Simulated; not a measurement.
Program: an electronic-structure code.

input.yaml

```yaml
crystal:
  lattice:
    - [5.8108, 0.0, 0.0]
    - [0.0, 5.6803, 0.0]
    - [0.0, 0.0, 15.193584]
  atoms:
    - { symbol: W, position: [0.0, 0.0, 0.0658173] }
    - { symbol: C, position: [0.52471956, 0.25321924, 0.15679583] }
    - { symbol: W, position: [0.27024381, 0.02236395, 0.2175053] }
    - { symbol: C, position: [0.42156858, 0.19533618, 0.33525165] }
    - { symbol: W, position: [0.0, 0.5, 0.0658173] }
    - { symbol: C, position: [0.4934624, 0.71480624, 0.17334109] }
    - { symbol: W, position: [0.24438878, 0.51586226, 0.21882325] }
    - { symbol: C, position: [0.04291486, 0.77250257, 0.30278359] }
    - { symbol: W, position: [0.5, 0.0, 0.0658173] }
    - { symbol: C, position: [1.00779563, 0.21772974, 0.1717889] }
    - { symbol: W, position: [0.74744237, 0.01029671, 0.23073569] }
    - { symbol: C, position: [0.58098545, 0.33698712, 0.3259749] }
    - { symbol: W, position: [0.5, 0.5, 0.0658173] }
    - { symbol: C, position: [0.96104048, 0.74613352, 0.15277667] }
    - { symbol: W, position: [0.74254006, 0.50746582, 0.23717081] }
    - { symbol: C, position: [0.84475072, 0.74983457, 0.3447884] }
basis:
  ecutwfc: 420.0
kpoints:
  mp_grid: { grid: [3, 3, 1] }
hamiltonian:
  xc: pbesol
  pseudopotentials: { kind: paw, paw: { folder: soft_1 } }
scf:
  occupations: { method: fermi_dirac, width: 0.1 }
  lower_state_search: "off"
  max_iter: 66
md:
  timestep: 1
  n_steps: 25
  ensemble: nvt_nose_hoover
  temperature: 2400.0
  initial_velocities: maxwell_boltzmann
  seed: 535065
  nose_hoover: { tau: 200.0, chain_length: 1 }
  constraints: [{ sites: [0, 4, 8, 12] }]
  dt: 0.5
```

Launched with:

```bash
$ dft run input.yaml --threads 2 --pin off --max-ram 5120MiB --backend cpu --events-out ev --progress --plain --runs-dir out
```

Task: Does this input run?

Result: The input was rejected before any iteration.

```
Error: YAML parse error: error: line 43 column 3: unknown field `dt`, expected one of timestep, n_steps, ensemble, temperature, temperature_schedule, friction, pressure, stress_2d, fix_cell, beads, quantum_up_to, nose_hoover, initial_velocities, initial_site_velocities, seed, constraints, density_extrapolation, masses
  --> <input>:43:3
   |
41 |   nose_hoover: { tau: 200.0, chain_length: 1 }
42 |   constraints: [{ sites: [0, 4, 8, 12] }]
43 |   dt: 0.5
   |   ^ unknown field `dt`, expected one of timestep, n_steps, ensemble, temperature, temperature_schedule, friction, pressure, stress_2d, fix_cell, beads, quantum_up_to, nose_hoover, initial_velocities, initial_site_velocities, seed, constraints, density_extrapolation, masses
44 | checkpoint: { write: ck, compress: false, write_wavefunctions: fals…
```

Cost: the PBEsol dynamics run behind this (16 atoms in its input) lasted 0.02 s of wall time on 2 threads of Intel Xeon Platinum 8581C (Emerald Rapids). The host was shared with other jobs. The program was a development build.
